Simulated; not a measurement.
# K2PdBr6: one candidate structure, part 3 of 3

Aim: relax K2PdBr6 from this start, K2ReF6 type (P-3m1, No. 164), and see where it ends.

DFT PBE, scalar-relativistic, plane waves, PAW.

**5. Changed: mixing.algorithm anderson, mixing.beta 0.1**

The input, input.yaml:

```yaml
crystal:
  lattice:
    - [7.3205248019, 0.0, 0.0]
    - [-3.660262401, 6.3397604475, 0.0]
    - [0.0, 0.0, 7.2971712985]
  atoms:
    - { symbol: K, position: [0.3333333333, 0.6666666667, 0.1597040629] }
    - { symbol: K, position: [0.6666666667, 0.3333333333, 0.8402959371] }
    - { symbol: Pd, position: [0.0, 0.0, 0.0] }
    - { symbol: Br, position: [0.1606604096, 0.8393395904, 0.7999613034] }
    - { symbol: Br, position: [0.1606604096, 0.3213208193, 0.7999613034] }
    - { symbol: Br, position: [0.6786791807, 0.8393395904, 0.7999613034] }
    - { symbol: Br, position: [0.8393395904, 0.1606604096, 0.2000386966] }
    - { symbol: Br, position: [0.3213208193, 0.1606604096, 0.2000386966] }
    - { symbol: Br, position: [0.8393395904, 0.6786791807, 0.2000386966] }
basis:
  ecutwfc: 420
kpoints:
  mp_grid: { grid: [6, 6, 4] }
hamiltonian:
  xc: pbe
scf:
  occupations: { method: gaussian, width: 0.02 }
  mixing: { algorithm: anderson, beta: 0.1 }
output:
  forces: true
  eigenvalues: true
  stress: true
```

Started as:

```
dft run input.yaml --threads 1 --pin off --max-ram 2560MiB --backend cpu --events-out ev --progress --plain --runs-dir out
```

Standard output (excerpt; [...] marks lines left out):

```text
Warning: RAYON_NUM_THREADS=1 ignored (pool sized by the plan → 1); use --threads N
[...]
Pseudopotentials: kind: paw
Pseudopotential: K, paw, valence charge 9, recommended cutoff 420 eV (normal), K.paw
Pseudopotential: Pd, paw, valence charge 18, recommended cutoff 420 eV (normal), Pd.paw
Pseudopotential: Br, paw, valence charge 7, recommended cutoff 420 eV (normal), Br.paw
Functional definition: PBE
[...]
Crystal: 9 atoms, lattice volume = 338.664 Å³
[...]
  atom   5  Br    -0.00000000     0.00007661     0.00001376
  atom   6  Br    -0.00006635    -0.00003830     0.00001376
  atom   7  Br    -0.00006635     0.00003830    -0.00001376
  atom   8  Br     0.00006635     0.00003830    -0.00001376
[...]
--- Stress (GPa, compression-positive) ---
        0.008939       0.000000       0.000000
        0.000000       0.008939       0.000000
        0.000000       0.000000       0.038935
  P = ⅓ Tr σ = 0.0189 GPa (0.189 kbar)
--- Band table (eV; the first three rows and the last of 24) ---
[...]
```

Run time: 29 s. Hardware: 1 thread of Arm Neoverse V1, shared host; peak memory 0.63 GiB.

```tsv
run	ending	energy change	pressure (GPa)	gap (eV)	force (eV/Å)	cycles	time
step 4	converged	0	0.0	0.81	0.00	-	2.6 min
variant	converged	0.0 meV/atom	0.0	0.81	0.00	11	29 s
```

The changed mixing doesn't alter the result here (within 0.5 meV/atom).

**6. Relaxation repeated from the new cell (candidate A)**

The input, input.yaml:

```yaml
crystal:
  lattice:
    - [7.3205248019, 0.0, 0.0]
    - [-3.660262401, 6.3397604475, 0.0]
    - [0.0, 0.0, 7.2971712985]
  atoms:
    - { symbol: K, position: [0.3333333333, 0.6666666667, 0.1597040629] }
    - { symbol: K, position: [0.6666666667, 0.3333333333, 0.8402959371] }
    - { symbol: Pd, position: [0.0, 0.0, 0.0] }
    - { symbol: Br, position: [0.1606604096, 0.8393395904, 0.7999613034] }
    - { symbol: Br, position: [0.1606604096, 0.3213208193, 0.7999613034] }
    - { symbol: Br, position: [0.6786791807, 0.8393395904, 0.7999613034] }
    - { symbol: Br, position: [0.8393395904, 0.1606604096, 0.2000386966] }
    - { symbol: Br, position: [0.3213208193, 0.1606604096, 0.2000386966] }
    - { symbol: Br, position: [0.8393395904, 0.6786791807, 0.2000386966] }
basis:
  ecutwfc: 420
kpoints:
  mp_grid: { grid: [6, 6, 4] }
hamiltonian:
  xc: pbe
scf:
  occupations: { method: gaussian, width: 0.02 }
output:
  forces: true
  stress: true
  eigenvalues: true
  write_density: true
  write_potential: true
  elf: true
  volumetric_format: npy
relax:
  adjacent_minimum: "off"
  f_tol: 0.01
  max_steps: 80
  cell: { stress_tol: 0.05 }
```

Started as:

```
dft run input.yaml --threads 1 --pin off --max-ram 2560MiB --backend cpu --events-out ev --progress --plain --runs-dir out
```

Standard output:

```text
Warning: RAYON_NUM_THREADS=1 ignored (pool sized by the plan → 1); use --threads N
[... 10 set-up lines as earlier in the session ...]
Crystal: 9 atoms, lattice volume = 338.664 Å³
Basis set: ecut = 420 eV, 6661 PW (Γ), exchange–correlation on 100×100×100 points (8 copies of the dense FFT grid, shifted against one another)
Bands: 48, of which v1, the nominal top of the filled ones, is band 39 counted from 1 (38 counted from 0)
[... 1 set-up line as earlier in the session ...]
Space group: P-3m1 (ITA 164), of the structure as read, at distance tolerance 7.0e-5 Å
k-points: 24 of 144
[... 10 set-up lines as earlier in the session ...]
SCF iter   1: F=—  HF=-26755.884534 eV  |F-HF|=—  |Δ(HF+E_count)|=         —  Δρ=1.17e-3  dr2=8.03e-3  ethr=1.77e-3  ⟨swp⟩=9.9  Hψ=6262  notcnv=0  defer=3
preconditioner: auto → Resta (q_TF=auto, 2.136 Å⁻¹)  ε∞=3.1  [insulator: Δε(μ)=0.821 eV  Ē_g=11.291 eV  σ=0.020 eV  W_gap=1.00  n_scr=58 (ndim 8)  ℏωp=16.4 eV  f_vac=0.204  D(μ)=0.00/eV (n_scr^D=0)  ε∞_Penn≈3.1]
SCF iter   2: F=—  HF=-26755.887723 eV  |F-HF|=—  |Δ(HF+E_count)|=   3.19e-3  Δρ=1.24e-3  dr2=7.43e-3  ethr=1.03e-5  ⟨swp⟩=2.9  Hψ=2613  notcnv=0  defer=112
SCF iter   3: F=—  HF=-26755.886877 eV  |F-HF|=—  |Δ(HF+E_count)|=   8.46e-4  Δρ=4.12e-4  dr2=6.38e-4  ethr=9.52e-6  ⟨swp⟩=2.0  Hψ=1584  notcnv=0  defer=112
SCF iter   4: F=—  HF=-26755.887088 eV  |F-HF|=—  |Δ(HF+E_count)|=   2.11e-4  Δρ=1.44e-4  dr2=1.32e-4  ethr=8.18e-7  ⟨swp⟩=2.4  Hψ=1773  notcnv=0  defer=112
SCF iter   5: F=—  HF=-26755.887110 eV  |F-HF|=—  |Δ(HF+E_count)|=   2.21e-5  Δρ=4.73e-5  dr2=1.57e-5  ethr=1.70e-7  ⟨swp⟩=2.2  Hψ=1464  notcnv=0  defer=112
SCF iter   6: F=—  HF=-26755.886891 eV  |F-HF|=—  |Δ(HF+E_count)|=   2.20e-4  Δρ=1.98e-5  dr2=2.43e-6  ethr=2.01e-8  ⟨swp⟩=2.2  Hψ=1724  notcnv=0  defer=112
SCF iter   7: F=—  HF=-26755.886891 eV  |F-HF|=—  |Δ(HF+E_count)|=   4.73e-8  Δρ=3.37e-6  dr2=1.23e-7  ethr=3.11e-9  ⟨swp⟩=2.7  Hψ=1483  notcnv=0  defer=112
SCF iter   8: F=-26755.886891 eV  HF=-26755.886891 eV  |F-HF|=6.42e-9  |Δ(HF+E_count)|=   1.28e-8  Δρ=1.01e-6  dr2=9.19e-9  ethr=1.28e-10  ⟨swp⟩=18.2  Hψ=8916  notcnv=0
SCF 1 converged in 8 iterations: F = -26755.886891 eV  dr2 = 9.19e-9
relax step   1: F+E_penalty+E_count = -26755.88689074 eV  Δ(F+E_penalty+E_count) = +0.000e0 eV  max|allowed force component| = 1.511e-3 eV/Å  Δτ_max = 0.0000 Å  P = +0.019 GPa  Ω = 338.664 Å³  (8 SCF iters, dr2 threshold 1.00e-7 eV, accepted)
[... 2 set-up lines as earlier in the session ...]
iter 1 solved again at ethr=2.89e-6 eV; its pass at ethr=3.10e-3 eV (dr2=2.25e-3 eV) is discarded
SCF iter   1: F=—  HF=-26755.887115 eV  |F-HF|=—  |Δ(HF+E_count)|=         —  Δρ=2.49e-6  dr2=4.61e-8  ethr=2.89e-6  ⟨swp⟩=4.4  Hψ=9243  notcnv=0
eigensolver tolerance schedule: the retry pair's looser diagonalisation over-reported the residual by 48822.29 of it (diagonalisation noise at an unbounded share of the residual, at the tolerance the schedule requests for it); recorded, not acted on — ethr = c·dr2/N_el stays at c = 1.0e-1
preconditioner: auto → Resta (q_TF=auto, 2.136 Å⁻¹)  ε∞=3.1  [insulator: Δε(μ)=0.806 eV  Ē_g=11.293 eV  σ=0.020 eV  W_gap=1.00  n_scr=58 (ndim 8)  ℏωp=16.4 eV  f_vac=0.203  D(μ)=0.00/eV (n_scr^D=0)  ε∞_Penn≈3.1]
SCF iter   2: F=—  HF=-26755.886891 eV  |F-HF|=—  |Δ(HF+E_count)|=   2.25e-4  Δρ=3.61e-6  dr2=6.71e-8  ethr=5.91e-11  ⟨swp⟩=4.0  Hψ=3329  notcnv=0
SCF iter   3: F=—  HF=-26755.886891 eV  |F-HF|=—  |Δ(HF+E_count)|=   9.02e-9  Δρ=8.80e-7  dr2=2.63e-9  ethr=5.91e-11  ⟨swp⟩=2.0  Hψ=1465  notcnv=0
SCF iter   4: F=—  HF=-26755.886891 eV  |F-HF|=—  |Δ(HF+E_count)|=  1.56e-10  Δρ=5.76e-7  dr2=1.09e-9  ethr=3.37e-12  ⟨swp⟩=1.4  Hψ=1291  notcnv=0
SCF iter   5: F=—  HF=-26755.886891 eV  |F-HF|=—  |Δ(HF+E_count)|=  1.86e-10  Δρ=1.91e-7  dr2=1.41e-10  ethr=1.40e-12  ⟨swp⟩=2.0  Hψ=1944  notcnv=0
SCF iter   6: F=-26755.886891 eV  HF=-26755.886891 eV  |F-HF|=4.00e-11  |Δ(HF+E_count)|=  2.91e-11  Δρ=1.09e-7  dr2=5.64e-11  ethr=1.00e-12  ⟨swp⟩=7.8  Hψ=5801  notcnv=0
SCF 2 converged in 6 iterations: F = -26755.886891 eV  dr2 = 5.64e-11
relax step   2: F+E_penalty+E_count = -26755.88689074 eV  Δ(F+E_penalty+E_count) = -6.134e-9 eV  max|allowed force component| = 1.522e-3 eV/Å  Δτ_max = 0.0000 Å  P = +0.019 GPa  Ω = 338.664 Å³  stress off target by 3.89e-2 GPa  SCF on the basis re-selected at this cell (its energy is not comparable with the rows above)  (6 SCF iters)
basis re-selected at this cell: Δ(F+E_penalty+E_count) = -6.134e-9 eV, ΔP = -0.000 GPa vs the last step (what re-selecting the basis moved, of the pressure what is left beyond the Pulay correction that the steps carried, after the strain that the cell walked since its last selection, with what the two solves' SCF thresholds leave and, on support functions, any second-order correction that the steps lacked; it is no measure of the basis error at this ecutwfc). This SCF's stress stands 3.89e-2 GPa from its target on what of the cell is left free (relax.cell.stress_tol is 5.00e-2 GPa) and its largest allowed force component is 1.52e-3 eV/Å (relax.f_tol is 1.00e-2 eV/Å): within both
SCF converged after 6 iterations
Free energy (F): -26755.886891 eV
Harris-Foulkes:  -26755.886891 eV  (|F-HF|=4.00e-11)
Internal energy: -26755.886891 eV  (E = F + TS)
E sigma→0 (E₀):  -26755.886891 eV
Fermi energy:    1.736671 eV
--- Per-component energies (eV) ---
  E_band       = -865.966489
  E_kinetic    = 1814.462720
  E_local      = -8180.631170  (includes V_loc(G=0)·N_el)
  E_nonlocal   = 662.170405
  E_hartree    = 3225.160091
  E_xc         = -2022.256692
  E_vxc        = -1157.943936  (∫ρ·V_xc dr)
  E_paw        = -18792.513974  (= ΣΔE_a)
  E_vpaw       = -454.344412  (= ΣTr[D̂ρ^β])
  E_aug_tail   = 0.000188  (compensation charges beyond the density's cutoff)
  E_ewald      = -3462.278458
  E_smearing   = -0.000000  (= −TS)
  E_closure    = 0.000000  (closes the sum)
  Σ components = -26755.886891   (vs F -26755.886891, Δ=0.00e0)
--- Forces (eV/Å), atoms counted from 1 ---
  atom   1  K      0.00000000     0.00000000     0.00152223
  atom   2  K     -0.00000000    -0.00000000    -0.00152223
  atom   3  Pd    -0.00000000     0.00000000     0.00000000
  atom   4  Br     0.00008189    -0.00004728     0.00001138
  atom   5  Br    -0.00000000     0.00009455     0.00001138
  atom   6  Br    -0.00008189    -0.00004728     0.00001138
  atom   7  Br    -0.00008189     0.00004728    -0.00001138
  atom   8  Br     0.00008189     0.00004728    -0.00001138
  atom   9  Br     0.00000000    -0.00009455    -0.00001138
  max |Σ_I F_I| component: 8.67e-18 eV/Å
--- Stress (GPa, compression-positive) ---
        0.008954       0.000000       0.000000
        0.000000       0.008954       0.000000
        0.000000       0.000000       0.038948
  P = ⅓ Tr σ = 0.0190 GPa (0.190 kbar)
--- Band table (eV; the first three rows and the last of 24) ---
  k-point 0: bands = ["-83.5757", "-49.2697", "-49.2498", "-49.2498", "-27.3009", "-27.2994", "-12.5530", "-12.0741", "-11.9381", "-11.9381", "-11.8702", "-11.8702", "-10.7947", "-10.7770", "-10.7770", "-10.7719", "-10.7584", "-10.7584", "-2.7764", "-2.7158", "-2.7158", "-2.1442", "-2.1212", "-2.1212", "-1.5137", "-1.0714", "-1.0714", "0.2187", "0.2572", "0.2572", "0.3405", "0.3405", "0.6386", "0.7411", "1.0767", "1.0767", "1.2269", "1.2269", "1.3342", "2.8258", "2.8258", "5.6566", "7.2125", "7.2785", "8.1425", "8.1425", "8.3758", "8.8105"]
  k-point 1: bands = ["-83.5757", "-49.2697", "-49.2498", "-49.2498", "-27.3009", "-27.2994", "-12.5471", "-12.0826", "-11.9350", "-11.9350", "-11.8729", "-11.8729", "-10.7937", "-10.7772", "-10.7772", "-10.7713", "-10.7587", "-10.7587", "-2.7604", "-2.7164", "-2.7164", "-2.1292", "-2.1292", "-2.1129", "-1.5227", "-1.0954", "-1.0954", "0.2317", "0.2909", "0.2909", "0.3769", "0.3769", "0.5142", "0.7527", "1.0730", "1.0730", "1.2279", "1.2279", "1.3191", "2.8227", "2.8227", "6.0491", "6.8400", "7.6089", "7.9847", "7.9847", "8.4257", "8.4856"]
  k-point 2: bands = ["-83.5757", "-49.2697", "-49.2498", "-49.2498", "-27.3009", "-27.2994", "-12.5410", "-12.0913", "-11.9316", "-11.9316", "-11.8759", "-11.8759", "-10.7927", "-10.7774", "-10.7774", "-10.7707", "-10.7591", "-10.7591", "-2.7444", "-2.7172", "-2.7172", "-2.1365", "-2.1365", "-2.0791", "-1.5322", "-1.1193", "-1.1193", "0.2494", "0.3136", "0.3136", "0.3886", "0.4278", "0.4278", "0.7649", "1.0708", "1.0708", "1.2237", "1.2237", "1.3034", "2.8187", "2.8187", "6.6596", "6.7151", "7.4392", "7.9950", "7.9950", "8.1986", "8.2076"]
  k-point 23: bands = ["-83.5757", "-49.2697", "-49.2498", "-49.2498", "-27.3001", "-27.3001", "-12.4469", "-12.0731", "-12.0731", "-11.9476", "-11.8944", "-11.8944", "-10.7825", "-10.7825", "-10.7628", "-10.7426", "-10.7413", "-10.7413", "-2.8451", "-2.8451", "-2.2806", "-2.1071", "-2.1071", "-2.0131", "-1.0782", "-1.0782", "-0.8401", "0.0377", "0.0377", "0.1310", "0.4525", "0.4525", "0.5039", "0.7294", "0.7294", "0.8044", "0.8120", "1.0184", "1.0184", "2.4441", "2.4441", "7.3710", "7.3710", "8.4354", "8.6236", "8.6236", "8.7875", "9.2079"]
--- Relaxed structure (1 steps of the walk, 1 accepted, 1 SCFs on fresh bases) ---
  F+E_penalty+E_count = -26755.88689074 eV   max|allowed force component| = 1.522e-3 eV/Å   (the final SCF, on the basis selected at the relaxed cell)
  cell:  # Å, volume = 338.6644 Å³
    - [7.320524801911867, 2.8867449741835546e-11, 0.0]
    - [-3.6602624009809337, 6.339760447475289, 0.0]
    - [0.0, 0.0, 7.2971712985]
  atoms:
    - { symbol: K, position: [0.33333333333333337, 0.6666666666666666, 0.1597040629] }
    - { symbol: K, position: [0.6666666666666667, 0.33333333333333337, 0.8402959371] }
    - { symbol: Pd, position: [0.0, 0.0, 0.0] }
    - { symbol: Br, position: [0.16066040963333333, 0.8393395903666667, 0.7999613034] }
    - { symbol: Br, position: [0.16066040963333333, 0.3213208192666667, 0.7999613034] }
    - { symbol: Br, position: [0.6786791807333333, 0.8393395903666666, 0.7999613034] }
    - { symbol: Br, position: [0.8393395903666666, 0.16066040963333328, 0.2000386966] }
    - { symbol: Br, position: [0.32132081926666667, 0.1606604096333333, 0.2000386966] }
    - { symbol: Br, position: [0.8393395903666667, 0.6786791807333332, 0.2000386966] }
```

Run time: 61 s. Hardware: 1 thread of Arm Neoverse V1, shared host; peak memory 0.65 GiB.

Relaxation path:

| step | E - E(step 1) (eV/cell) | largest force component (eV/Å) | pressure (GPa) | volume (Å³) |
| --- | --- | --- | --- | --- |
| 1 | 0.0000 | 0.0015 | 0.02 | 338.66 |
| 2 | 0.0000 | 0.0015 | 0.02 | 338.66 |

Step 1 is the start. Step 2 repeats the geometry before it on a plane-wave basis chosen anew for that cell, so its energy need not be comparable with the rows above.

|  | before | after | change |
| --- | --- | --- | --- |
| a (Å) | 7.321 | 7.321 | 0.0 % |
| b (Å) | 7.321 | 7.321 | 0.0 % |
| c (Å) | 7.297 | 7.297 | 0.0 % |
| volume (Å³/atom) | 37.63 | 37.63 | 0.0 % |
| shortest distance (Å) | 2.506 | 2.506 | 0.0 % |
| space group (0.01 Å) | P-3m1 | P-3m1 | same |

The run keeps the 12 symmetry operations of the start, so it could not have lowered the symmetry.

Density in a lattice plane of the grid's cell (edges 7.32 and 7.30 Å, at 0.321 of the third edge), which holds K and Br.

Ten even steps from '0' (0.00 e/Å³) to '9' (4.17 e/Å³):
```
000010000000001221000000
001222100000013786200000
012212210000016999410000
022101210000015897310000
012212210000002443100000
001222100000000000000000
000010000000000000000000
000000000000000000000000
000000000000000000000000
000000000000000000000000
000000000000000000000000
000000000000000000000000
000000000000000000000000
000000000000000000000000
000000000110000000000010
000000000110000000000111
000000000110000000000010
000000000000000000000000
000000000000000000000000
000000000000000000000000
```
Columns run along the first of these edges and rows up along the second, over one cell in 24 and 20 even steps from the bottom left corner. Atoms in the plane (fractional): K at (0.67, 0.84), Br at (0.16, 0.80).

ELF in the same plane.

Ten even steps from ' ' (0.00) to '@' (0.91):
```
::++##%%%%%%**==..        --##@@@@%%**::        
**%%@@@@%%@@@@%%++::    ::%%@@@@@@@@@@**..    --
%%@@%%--..==@@@@%%==    ==@@@@%%**%%@@%%::  ..**
@@@@##    ..%%@@@@**..  --%%@@%%%%@@@@##::  ..##
@@@@@@--..++@@@@@@**..  ::##@@@@@@@@%%++    ::##
%%@@@@@@@@@@@@@@%%++..    --**%%%%##++::    ::**
##%%@@@@@@@@@@%%**==        ..------..      ..==
==++####%%##**++--..                          ..
  ..::------::..                                
                                                
                  ....                      ....
==::        ..::======::..              ..--====
##++::      --**####**++--..          ..--++####
%%##==    ..++%%%%@@%%##++::        ..--++##%%@@
@@%%++..  ..**%%@@@@@@%%**==..      ..==##%%@@@@
@@%%==..  ..**%%@@@@@@@@##++..      ::**%%@@@@@@
%%##--    ..==##@@@@@@@@%%++..      ::**%%@@@@@@
**--..      ..==##%%@@%%##==..      ..++##%%@@%%
::            ..::++****--            ..==****==
    ::--==--..      ....    ..--==::      ....  
```
Columns run along the first of these edges and rows up along the second, over one cell in 24 and 20 even steps from the bottom left corner. Atoms in the plane (fractional): K at (0.67, 0.84), Br at (0.16, 0.80).

Both are smooth fields of the valence electrons: close to the nuclei they are not physical.

The highest ELF values outside the cores: 0.92 beside Br, off the lines to its neighbours, 0.9 Å from Br; 0.81 in the shell around Br, 0.8 Å from Br.

**7. Changing settings: symmetry.detect false**

Edit input.yaml of step 6 so:

```diff
@@ -15,2 +15,3 @@
     - { symbol: Br, position: [0.8393395904, 0.6786791807, 0.2000386966] }
+  symmetry: { detect: false }
 basis:
@@ -25,12 +26,3 @@
   forces: true
+  eigenvalues: true
   stress: true
-  eigenvalues: true
-  write_density: true
-  write_potential: true
-  elf: true
-  volumetric_format: npy
-relax:
-  adjacent_minimum: "off"
-  f_tol: 0.01
-  max_steps: 80
-  cell: { stress_tol: 0.05 }
```

Started as:

```
dft run input.yaml --threads 1 --pin off --max-ram 2560MiB --backend cpu --events-out ev --progress --plain --runs-dir out
```

Standard output (excerpt; [...] marks lines left out):

```text
Warning: RAYON_NUM_THREADS=1 ignored (pool sized by the plan → 1); use --threads N
[...]
[... 5 set-up lines as earlier in the session ...]
[...]
Crystal: 9 atoms, lattice volume = 338.664 Å³
[...]
  atom   5  Br     0.00000151     0.00011084    -0.00000226
  atom   6  Br    -0.00009946    -0.00005848    -0.00000685
  atom   7  Br    -0.00010458     0.00006135     0.00001019
  atom   8  Br     0.00009637     0.00005482     0.00000043
[...]
--- Stress (GPa, compression-positive) ---
        0.008970      -0.000000      -0.000000
       -0.000000       0.008971      -0.000000
       -0.000000      -0.000000       0.038983
  P = ⅓ Tr σ = 0.0190 GPa (0.190 kbar)
--- Band table (eV; the first three rows and the last of 76) ---
[...]
```

Run time: 1.9 min. Hardware: 1 thread of Arm Neoverse V1, shared host; peak memory 1 GiB.

```tsv
run	ending	energy change	pressure (GPa)	gap (eV)	force (eV/Å)	cycles	time
step 6	converged	0	0.0	0.81	0.00	-	61 s
variant	converged	0.0 meV/atom	0.0	0.81	0.00	8	1.9 min
```

With the changed use of symmetry the energy agrees within 0.5 meV/atom.

**8. What came out**

What follows sums up all 3 parts.

Formation energies count from the elements, computed with the same settings in runs not shown here.

Rows marked E are candidates relaxed earlier by the same steps.

```
candidate                                                             start  space group at the end  atoms  volume (Å³/atom)  energy above the lowest (meV/atom)  gap on the mesh (eV)  formation energy (eV/atom)
       E1  structure listed in a database for this formula (Fm-3m, No. 225)                   Fm-3m      9             32.36                                 0.0                  0.50                      -0.963
        A                                      K2ReF6 type (P-3m1, No. 164)                   P-3m1      9             37.63                                31.9                  0.81                      -0.931
```

**Reading.** E1 (Fm-3m) is lowest, 32 meV/atom under A. The ranking holds among these candidates alone. With -0.96 eV/atom the lowest lies under the elements, which doesn't yet make it stable against other compounds of them.

These are semilocal Kohn-Sham gaps, which aren't the measured quantity. Such gaps usually fall short of the measured ones.
